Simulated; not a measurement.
# Bi2Se3: further runs on a relaxed guess, part 2 of 3

This session takes a relaxed cell of Bi2Se3 and sets out to compute bands, density of states and charges, tighten the relaxation, test it by its phonons and get its elastic tensor.

DFT PBE, scalar-relativistic, plane waves, PAW. The steps go on from the part before.

## Step 4: Relaxing to 0.001 eV/Å, on the response runs' mesh and smearing

input.yaml reads:

```yaml
crystal:
  lattice:
    - [2.0936586604, 1.2087743911, 10.4338065682]
    - [-2.0936586604, 1.2087743911, 10.4338065682]
    - [0.0, -2.4175487823, 10.4338065682]
  atoms:
    - { symbol: Bi, position: [0.39559538, 0.39559538, 0.39559538] }
    - { symbol: Bi, position: [0.60440462, 0.60440462, 0.60440462] }
    - { symbol: Se, position: [0.0, 0.0, 0.0] }
    - { symbol: Se, position: [0.2210282319, 0.2210282319, 0.2210282319] }
    - { symbol: Se, position: [0.7789717681, 0.7789717681, 0.7789717681] }
basis:
  ecutwfc: 420
kpoints:
  mp_grid: { grid: [6, 6, 6] }
hamiltonian:
  xc: pbe
scf:
  occupations: { method: fixed }
output:
  forces: true
  stress: true
  eigenvalues: true
relax:
  adjacent_minimum: "off"
  f_tol: 0.001
  max_steps: 60
  cell: { stress_tol: 0.01 }
```

On the command line:

```sh
$ dft run input.yaml --threads 1 --pin off --max-ram 2560MiB --backend cpu --events-out ev --progress --plain --runs-dir out
```

The program printed:

```text
Warning: RAYON_NUM_THREADS=1 ignored (pool sized by the plan → 1); use --threads N
basis.fft_grid_basis auto: the FFT boxes are laid along the combinations [[1, 0, -1], [0, 1, -1], [0, 0, 1]] of the cell's own vectors, 4.187, 4.187 and 10.710 Å long. The dense box has 30×30×72 points. Along the cell's own vectors, as sized, it would have 72×72×72, 5.76 times as many. Of the 12 symmetry operations that the crystal satisfies within crystal.symmetry.tolerance (time reversal apart; of a slab, those that keep its plane) the dense box along the cell's own vectors carries 12, and the one as laid loses 8 of those. basis.fft_grid_basis: typed keeps the cell's own vectors: state it where this run's energies or levels are differenced outside the engine with another run's, or held beside a run that keeps those vectors.
Engine: dft, x86_64-unknown-linux-gnu
Pseudopotentials: kind: paw
Pseudopotential: Bi, paw, valence charge 15, recommended cutoff 420 eV (normal), Bi.paw
Pseudopotential: Se, paw, valence charge 16, recommended cutoff 420 eV (normal), Se.paw
Functional definition: PBE
  parameter kappa = 0.804
  parameter beta = 0.06672455060314922
  exchange = pbe_x(kappa = kappa, mu = beta*pi^2/3)
  correlation = pbe_c(beta = beta)
Crystal: 5 atoms, lattice volume = 158.433 Å³
Basis set: ecut = 420 eV, 3059 PW (Γ), FFT grids on a1−a3, a2−a3, a3, exchange–correlation on 60×60×144 points (8 copies of the dense FFT grid, shifted against one another)
Bands: 47, of which v1, the nominal top of the filled ones, is band 39 counted from 1 (38 counted from 0)
Symmetry: 12 space group operations
Space group: R-3m (ITA 166), of the structure as read, at distance tolerance 5.4e-5 Å
k-points: 32 of 216
Non-local potential: Bi, projectors of the file, l = 0: 2, l = 1: 2, l = 2: 2, l = 3: 2
Non-local potential: Se, projectors of the file, l = 0: 2, l = 1: 2, l = 2: 3, l = 3: 1
PAW form: soft (Blöchl's): semilocal exchange-correlation on the pseudo side does not see the compensation charge
PAW one-centre angular grid: Bi, 590 points (default); XC on 64 Gauss nodes
PAW one-centre angular grid: Se, 590 points (default); XC on 64 Gauss nodes
Initial density: superposition of atomic densities (neutral atoms: chi_scale 0, normalization atom), corrected by the library's trained network
Initial wavefunctions: pseudopotential atomic-orbital guess
Functional: x = pbe(κ = 0.804, μ = 0.2195149727645171), c = pbe(β = 0.06672455060314922)
SCF iter   1: F=—  HF=-41202.293849 eV  |F-HF|=—  |Δ(HF+E_count)|=         —  Δρ=1.28e-3  dr2=4.50e-3  ethr=1.77e-3  ⟨swp⟩=5.0  Hψ=4865  notcnv=0  defer=174
preconditioner: auto → Resta (q_TF=auto, 2.424 Å⁻¹)  ε∞=3.9  [insulator: Δε(μ)=0.701 eV  Ē_g=9.177 eV  n_scr=44 (ndim 8)  ℏωp=15.6 eV  f_vac=0.113  ε∞_Penn≈3.9]
SCF iter   2: F=—  HF=-41202.291912 eV  |F-HF|=—  |Δ(HF+E_count)|=   1.94e-3  Δρ=5.91e-4  dr2=8.02e-4  ethr=5.77e-6  ⟨swp⟩=2.5  Hψ=3018  notcnv=0  defer=189
SCF iter   3: F=—  HF=-41202.292067 eV  |F-HF|=—  |Δ(HF+E_count)|=   1.55e-4  Δρ=3.13e-4  dr2=2.62e-4  ethr=1.03e-6  ⟨swp⟩=2.0  Hψ=2632  notcnv=0  defer=188
SCF iter   4: F=—  HF=-41202.292203 eV  |F-HF|=—  |Δ(HF+E_count)|=   1.36e-4  Δρ=1.32e-4  dr2=4.36e-5  ethr=3.36e-7  ⟨swp⟩=2.0  Hψ=1773  notcnv=0  defer=129
SCF iter   5: F=—  HF=-41202.292215 eV  |F-HF|=—  |Δ(HF+E_count)|=   1.20e-5  Δρ=4.63e-5  dr2=5.84e-6  ethr=5.59e-8  ⟨swp⟩=2.0  Hψ=1808  notcnv=0  defer=57
SCF iter   6: F=—  HF=-41202.292225 eV  |F-HF|=—  |Δ(HF+E_count)|=   9.30e-6  Δρ=1.52e-5  dr2=5.36e-7  ethr=7.49e-9  ⟨swp⟩=2.0  Hψ=1901  notcnv=0  defer=66
SCF iter   7: F=-41202.292226 eV  HF=-41202.292226 eV  |F-HF|=5.05e-8  |Δ(HF+E_count)|=   1.04e-6  Δρ=5.86e-6  dr2=7.42e-8  ethr=1.28e-10  ⟨swp⟩=12.7  Hψ=8567  notcnv=0
SCF 1 converged in 7 iterations: F = -41202.292226 eV  dr2 = 7.42e-8
relax step   1: F+E_penalty+E_count = -41202.29222583 eV  Δ(F+E_penalty+E_count) = +0.000e0 eV  max|allowed force component| = 1.567e-4 eV/Å  Δτ_max = 0.0000 Å  P = -0.001 GPa  Ω = 158.433 Å³  (7 SCF iters, dr2 threshold 1.00e-7 eV, accepted)
Initial density: handed on by an earlier stage of this run
Initial wavefunctions: pseudopotential atomic-orbital guess (no wavefunctions were taken with the density)
iter 1 solved again at ethr=1.51e-7 eV; its pass at ethr=3.10e-3 eV (dr2=1.18e-4 eV) is discarded
SCF iter   1: F=—  HF=-41202.292224 eV  |F-HF|=—  |Δ(HF+E_count)|=         —  Δρ=5.87e-6  dr2=7.66e-8  ethr=1.51e-7  ⟨swp⟩=3.1  Hψ=9100  notcnv=0  defer=188
preconditioner: auto → Resta (q_TF=auto, 2.424 Å⁻¹)  ε∞=3.9  [insulator: Δε(μ)=0.694 eV  Ē_g=9.178 eV  n_scr=44 (ndim 8)  ℏωp=15.6 eV  f_vac=0.115  ε∞_Penn≈3.9]
SCF iter   2: F=—  HF=-41202.292226 eV  |F-HF|=—  |Δ(HF+E_count)|=   2.20e-6  Δρ=3.63e-6  dr2=3.11e-8  ethr=9.82e-11  ⟨swp⟩=2.9  Hψ=3140  notcnv=0  defer=181
SCF iter   3: F=—  HF=-41202.292226 eV  |F-HF|=—  |Δ(HF+E_count)|=   4.12e-8  Δρ=2.15e-6  dr2=1.21e-8  ethr=3.99e-11  ⟨swp⟩=2.0  Hψ=1742  notcnv=0  defer=181
SCF iter   4: F=—  HF=-41202.292226 eV  |F-HF|=—  |Δ(HF+E_count)|=   3.01e-8  Δρ=6.23e-7  dr2=3.24e-9  ethr=1.55e-11  ⟨swp⟩=2.0  Hψ=1904  notcnv=0  defer=181
SCF iter   5: F=—  HF=-41202.292226 eV  |F-HF|=—  |Δ(HF+E_count)|=   1.40e-9  Δρ=3.61e-7  dr2=6.48e-10  ethr=4.15e-12  ⟨swp⟩=2.0  Hψ=1743  notcnv=0  defer=181
SCF iter   6: F=—  HF=-41202.292226 eV  |F-HF|=—  |Δ(HF+E_count)|=  2.04e-10  Δρ=1.26e-7  dr2=2.95e-11  ethr=1.00e-12  ⟨swp⟩=2.0  Hψ=1718  notcnv=0  defer=181
SCF iter   7: F=—  HF=-41202.292226 eV  |F-HF|=—  |Δ(HF+E_count)|=  8.00e-11  Δρ=4.64e-8  dr2=6.16e-12  ethr=1.00e-12  ⟨swp⟩=1.8  Hψ=1493  notcnv=0  defer=181
SCF iter   8: F=-41202.292226 eV  HF=-41202.292226 eV  |F-HF|=1.46e-11  |Δ(HF+E_count)|=  7.28e-12  Δρ=1.70e-8  dr2=9.11e-13  ethr=1.00e-12  ⟨swp⟩=13.4  Hψ=9333  notcnv=0
SCF 2 converged in 8 iterations: F = -41202.292226 eV  dr2 = 9.11e-13
relax step   2: F+E_penalty+E_count = -41202.29222589 eV  Δ(F+E_penalty+E_count) = -5.837e-8 eV  max|allowed force component| = 2.030e-4 eV/Å  Δτ_max = 0.0000 Å  P = -0.002 GPa  Ω = 158.433 Å³  stress off target by 2.48e-3 GPa  SCF on the basis re-selected at this cell (its energy is not comparable with the rows above)  (8 SCF iters)
basis re-selected at this cell: Δ(F+E_penalty+E_count) = -5.837e-8 eV, ΔP = -0.000 GPa vs the last step (what re-selecting the basis moved, of the pressure what is left beyond the Pulay correction that the steps carried, after the strain that the cell walked since its last selection, with what the two solves' SCF thresholds leave and, on support functions, any second-order correction that the steps lacked; it is no measure of the basis error at this ecutwfc). This SCF's stress stands 2.48e-3 GPa from its target on what of the cell is left free (relax.cell.stress_tol is 1.00e-2 GPa) and its largest allowed force component is 2.03e-4 eV/Å (relax.f_tol is 1.00e-3 eV/Å): within both
SCF converged after 8 iterations
Free energy (F): -41202.292226 eV
Harris-Foulkes:  -41202.292226 eV  (|F-HF|=1.46e-11)
Internal energy: -41202.292226 eV  (E = F + TS)
E sigma→0 (E₀):  -41202.292226 eV
Fermi energy:    7.067956 eV
--- Per-component energies (eV) ---
  E_band       = -1452.991924
  E_kinetic    = 954.882585
  E_local      = -11517.509117  (includes V_loc(G=0)·N_el)
  E_nonlocal   = -663.312681
  E_hartree    = 5135.395881
  E_xc         = -615.425350
  E_vxc        = -582.701849  (∫ρ·V_xc dr)
  E_paw        = -27059.349534  (= ΣΔE_a)
  E_vpaw       = 84.859942  (= ΣTr[D̂ρ^β])
  E_aug_tail   = -0.002600  (compensation charges beyond the density's cutoff)
  E_ewald      = -7436.971410
  E_smearing   = -0.000000  (= −TS)
  E_closure    = -0.000000  (closes the sum)
  Σ components = -41202.292226   (vs F -41202.292226, Δ=0.00e0)
--- Forces (eV/Å), atoms counted from 1 ---
  atom   1  Bi     0.00000000    -0.00000000     0.00017189
  atom   2  Bi     0.00000000     0.00000000    -0.00017189
  atom   3  Se    -0.00000000    -0.00000000     0.00000000
  atom   4  Se     0.00000000    -0.00000000     0.00020297
  atom   5  Se     0.00000000     0.00000000    -0.00020297
  max |Σ_I F_I| component: 1.08e-19 eV/Å
--- Stress (GPa, compression-positive) ---
       -0.002479       0.000000       0.000000
        0.000000      -0.002479      -0.000000
        0.000000      -0.000000       0.000358
  P = ⅓ Tr σ = -0.0015 GPa (-0.015 kbar)
--- Band table (eV; the first three rows and the last of 32) ---
  k-point 0: bands = ["-39.7400", "-39.7400", "-39.7400", "-39.7400", "-39.7294", "-39.7294", "-39.7294", "-39.7294", "-39.7248", "-39.7248", "-39.6573", "-39.6487", "-39.6487", "-39.6179", "-39.6179", "-15.6067", "-15.6067", "-15.6053", "-15.6053", "-15.5991", "-15.5970", "-15.5887", "-15.5887", "-15.5864", "-15.5864", "-6.5910", "-6.0542", "-5.0266", "-2.0954", "-1.1381", "5.4383", "5.7231", "5.7231", "5.7481", "5.8913", "5.8913", "6.3408", "6.3408", "7.0521", "7.7624", "9.0438", "9.0438", "9.5677", "10.0912", "10.0912", "13.4268", "13.8682"]
  k-point 1: bands = ["-39.7400", "-39.7400", "-39.7400", "-39.7400", "-39.7294", "-39.7294", "-39.7294", "-39.7294", "-39.7248", "-39.7248", "-39.6573", "-39.6487", "-39.6487", "-39.6179", "-39.6178", "-15.6097", "-15.6078", "-15.6011", "-15.5997", "-15.5960", "-15.5939", "-15.5917", "-15.5896", "-15.5892", "-15.5865", "-6.3541", "-5.8417", "-4.9133", "-2.2104", "-1.4693", "4.2792", "4.7507", "5.0210", "5.1668", "5.6408", "6.1201", "6.3594", "6.5279", "6.7818", "8.6733", "9.2938", "9.4753", "9.6739", "10.3608", "10.7892", "12.8888", "13.7306"]
  k-point 2: bands = ["-39.7400", "-39.7400", "-39.7399", "-39.7399", "-39.7294", "-39.7294", "-39.7294", "-39.7294", "-39.7248", "-39.7248", "-39.6573", "-39.6487", "-39.6487", "-39.6178", "-39.6178", "-15.6177", "-15.6145", "-15.5995", "-15.5955", "-15.5943", "-15.5915", "-15.5868", "-15.5862", "-15.5846", "-15.5843", "-5.6976", "-5.3000", "-4.7087", "-2.6884", "-2.2454", "2.9681", "3.9799", "4.4387", "4.5431", "5.0801", "5.3927", "6.0937", "6.3005", "6.7623", "8.5499", "9.6947", "9.8495", "10.4489", "11.0686", "11.7065", "11.9517", "14.1220"]
  k-point 31: bands = ["-39.7400", "-39.7400", "-39.7400", "-39.7400", "-39.7294", "-39.7294", "-39.7294", "-39.7294", "-39.7248", "-39.7248", "-39.6573", "-39.6487", "-39.6487", "-39.6179", "-39.6179", "-15.6067", "-15.6067", "-15.6053", "-15.6053", "-15.5991", "-15.5970", "-15.5887", "-15.5887", "-15.5864", "-15.5864", "-6.5587", "-6.1270", "-4.9574", "-2.2179", "-1.0277", "5.1626", "5.7016", "5.7016", "5.9432", "5.9432", "6.1687", "6.3001", "6.3001", "6.7866", "7.9044", "9.1210", "9.1210", "9.5258", "10.0024", "10.0024", "13.4748", "14.1125"]
--- Relaxed structure (1 steps of the walk, 1 accepted, 1 SCFs on fresh bases) ---
  F+E_penalty+E_count = -41202.29222589 eV   max|allowed force component| = 2.030e-4 eV/Å   (the final SCF, on the basis selected at the relaxed cell)
  cell:  # Å, volume = 158.4328 Å³
    - [2.0936586603655343, 1.2087743911365654, 10.43380656820193]
    - [-2.0936586603655343, 1.2087743911365654, 10.43380656820193]
    - [0.0, -2.4175487823231308, 10.433806568196138]
  atoms:
    - { symbol: Bi, position: [0.39559538, 0.39559538, 0.39559538] }
    - { symbol: Bi, position: [0.60440462, 0.60440462, 0.60440462] }
    - { symbol: Se, position: [0.0, 0.0, 0.0] }
    - { symbol: Se, position: [0.22102823190000004, 0.22102823190000004, 0.2210282319] }
    - { symbol: Se, position: [0.7789717681000001, 0.7789717681000001, 0.7789717681] }
```

Wall time 22 s (1 thread of Intel Xeon Platinum 8488C (Sapphire Rapids), shared host); peak memory 0.54 GiB.

Relaxation path:

```
step  E - E(step 1) (eV/cell)  largest force component (eV/Å)  pressure (GPa)  volume (Å³)
   1                   0.0000                          0.0002            0.00       158.43
   2                   0.0000                          0.0002            0.00       158.43
```

Step 1 is the start. Step 2 repeats the geometry before it on a plane-wave basis chosen anew for that cell, so its energy need not be comparable with the rows above.

Lengths and angles in the start's conventional setting:

|  | before | after | change |
| --- | --- | --- | --- |
| a (Å) | 4.187 | 4.187 | 0.0 % |
| b (Å) | 4.187 | 4.187 | 0.0 % |
| c (Å) | 31.301 | 31.301 | 0.0 % |
| volume (Å³/atom) | 31.69 | 31.69 | 0.0 % |
| shortest distance (Å) | 2.881 | 2.881 | 0.0 % |
| space group (0.01 Å) | R-3m | R-3m | same |

Forces and stress were held to the start's 12 operations: a distortion of lower symmetry was not tested.

## Step 5: Changing settings: ecutwfc 33.1 Ry, occupations.method methfessel_paxton, occupations.width 0.05, lower_state_search off

input.yaml, as its differences from that of step 4:

```diff
@@ -12,3 +12,3 @@
 basis:
-  ecutwfc: 420
+  ecutwfc: "33.1 Ry"
 kpoints:
@@ -18,7 +18,8 @@
 scf:
-  occupations: { method: fixed }
+  occupations: { method: methfessel_paxton, width: 0.05 }
+  lower_state_search: "off"
 output:
   forces: true
+  eigenvalues: true
   stress: true
-  eigenvalues: true
 relax:
```

On the command line:

```sh
$ dft run input.yaml --threads 1 --pin off --max-ram 2560MiB --backend cpu --events-out ev --progress --plain --runs-dir out
```

The program printed (excerpt; [...] marks lines left out):

```text
Warning: RAYON_NUM_THREADS=1 ignored (pool sized by the plan → 1); use --threads N
[...]
[... 4 set-up lines as earlier in the session ...]
[...]
Crystal: 5 atoms, lattice volume = 158.433 Å³
[...]
  cell:  # Å, volume = 158.4328 Å³
    - [2.0936586603655343, 1.2087743911365654, 10.43380656820193]
    - [-2.0936586603655343, 1.2087743911365654, 10.43380656820193]
    - [0.0, -2.4175487823231308, 10.433806568196138]
  atoms:
    - { symbol: Bi, position: [0.39559538, 0.39559538, 0.39559538] }
    - { symbol: Bi, position: [0.60440462, 0.60440462, 0.60440462] }
    - { symbol: Se, position: [0.0, 0.0, 0.0] }
    - { symbol: Se, position: [0.22102823190000004, 0.22102823190000004, 0.2210282319] }
    - { symbol: Se, position: [0.7789717681000001, 0.7789717681000001, 0.7789717681] }
```

It took 30 s on 1 thread of Intel Xeon Platinum 8488C (Sapphire Rapids), shared host; peak memory 0.56 GiB.

```csv
run,ending,energy change,pressure (GPa),gap (eV),force (eV/Å),cycles,time
step 4,converged,0,0.0,0.69,0.00,15,22 s
variant,converged,-0.4 meV/atom (σ→0),0.0,0.69,0.00,15,30 s
```

Changing the cutoff, smearing and search for lower states leaves the energy as it was (-0.4 meV/atom).

## Step 6: Zone-centre modes

input.yaml, as its differences from that of step 4:

```diff
@@ -20,9 +20,7 @@
 output:
-  forces: true
-  stress: true
   eigenvalues: true
-relax:
-  adjacent_minimum: "off"
-  f_tol: 0.001
-  max_steps: 60
-  cell: { stress_tol: 0.01 }
+phonons:
+  method: dfpt
+  dielectric: true
+  rigid_motions: translations
+  eigenvectors: true
```

On the command line:

```sh
$ dft run input.yaml --threads 1 --pin off --max-ram 2560MiB --backend cpu --events-out ev --progress --plain --runs-dir out
```

The program printed:

```text
Warning: RAYON_NUM_THREADS=1 ignored (pool sized by the plan → 1); use --threads N
[... 9 set-up lines as earlier in the session ...]
Crystal: 5 atoms, lattice volume = 158.433 Å³
Basis set: ecut = 420 eV, 3059 PW (Γ), exchange–correlation on 144×144×144 points (8 copies of the dense FFT grid, shifted against one another)
Bands: 47, of which v1, the nominal top of the filled ones, is band 39 counted from 1 (38 counted from 0)
[... 1 set-up line as earlier in the session ...]
k-points: 68 of 216 (irreducible under 2 space group operations, time reversal used)
[... 8 set-up lines as earlier in the session ...]
SCF iter   1: F=—  HF=-41202.294073 eV  |F-HF|=—  |Δ(HF+E_count)|=         —  Δρ=1.29e-3  dr2=4.54e-3  ethr=1.77e-3  ⟨swp⟩=5.0  Hψ=10317  notcnv=0  defer=377
preconditioner: auto → Resta (q_TF=auto, 2.424 Å⁻¹)  ε∞=3.9  [insulator: Δε(μ)=0.701 eV  Ē_g=9.177 eV  n_scr=44 (ndim 8)  ℏωp=15.6 eV  f_vac=0.113  ε∞_Penn≈3.9]
SCF iter   2: F=—  HF=-41202.292030 eV  |F-HF|=—  |Δ(HF+E_count)|=   2.04e-3  Δρ=5.87e-4  dr2=7.94e-4  ethr=5.82e-6  ⟨swp⟩=2.5  Hψ=6498  notcnv=0  defer=404
SCF iter   3: F=—  HF=-41202.292187 eV  |F-HF|=—  |Δ(HF+E_count)|=   1.56e-4  Δρ=3.12e-4  dr2=2.59e-4  ethr=1.02e-6  ⟨swp⟩=2.0  Hψ=5664  notcnv=0  defer=404
SCF iter   4: F=—  HF=-41202.292325 eV  |F-HF|=—  |Δ(HF+E_count)|=   1.39e-4  Δρ=1.32e-4  dr2=4.42e-5  ethr=3.33e-7  ⟨swp⟩=2.0  Hψ=3763  notcnv=0  defer=281
SCF iter   5: F=—  HF=-41202.292352 eV  |F-HF|=—  |Δ(HF+E_count)|=   2.69e-5  Δρ=4.62e-5  dr2=5.82e-6  ethr=5.67e-8  ⟨swp⟩=2.0  Hψ=3844  notcnv=0  defer=124
SCF iter   6: F=—  HF=-41202.292225 eV  |F-HF|=—  |Δ(HF+E_count)|=   1.28e-4  Δρ=1.51e-5  dr2=5.29e-7  ethr=7.46e-9  ⟨swp⟩=2.0  Hψ=4044  notcnv=0  defer=112
SCF iter   7: F=—  HF=-41202.292226 eV  |F-HF|=—  |Δ(HF+E_count)|=   1.03e-6  Δρ=5.70e-6  dr2=7.08e-8  ethr=6.78e-10  ⟨swp⟩=2.0  Hψ=5750  notcnv=0  defer=114
SCF iter   8: F=—  HF=-41202.292226 eV  |F-HF|=—  |Δ(HF+E_count)|=   9.24e-8  Δρ=1.70e-6  dr2=6.59e-9  ethr=9.07e-11  ⟨swp⟩=2.0  Hψ=5750  notcnv=0  defer=114
SCF iter   9: F=—  HF=-41202.292226 eV  |F-HF|=—  |Δ(HF+E_count)|=   1.01e-8  Δρ=6.75e-7  dr2=1.09e-9  ethr=8.45e-12  ⟨swp⟩=2.0  Hψ=5070  notcnv=0  defer=114
SCF iter  10: F=—  HF=-41202.292226 eV  |F-HF|=—  |Δ(HF+E_count)|=   1.59e-9  Δρ=2.62e-7  dr2=1.56e-10  ethr=1.39e-12  ⟨swp⟩=2.0  Hψ=5070  notcnv=0  defer=114
SCF iter  11: F=-41202.292226 eV  HF=-41202.292226 eV  |F-HF|=5.82e-11  |Δ(HF+E_count)|=  2.04e-10  Δρ=8.52e-8  dr2=1.98e-11  ethr=1.00e-12  ⟨swp⟩=14.4  Hψ=21704  notcnv=0
SCF 1 converged in 11 iterations: F = -41202.292226 eV  dr2 = 1.98e-11
NSCF: frozen V_eff on 5 k-points
DFPT response loops at Γ: preconditioner auto → Resta (q_TF=auto, 2.424 Å⁻¹)  ε∞=9.3 (no band partly filled); β = 1.00, the filter's whole step (`scf.mixing.beta` (0.50) is not read by the response loops at its default; to damp them type it under 1.00, their step now; it binds the ground state too); Broyden in place of MSR1
the run's response loops start from zero, take more passes and end by a threshold: the memory limit or budget leaves too little room for the subspace of the ground state's own states beside the solves, or none could be made (phonons.method)
```

Wall time 9.9 min (1 thread of Intel Xeon Platinum 8488C (Sapphire Rapids), shared host).

The run hit its time limit, so its numbers aren't used.

(Continued in part 3 of 3.)
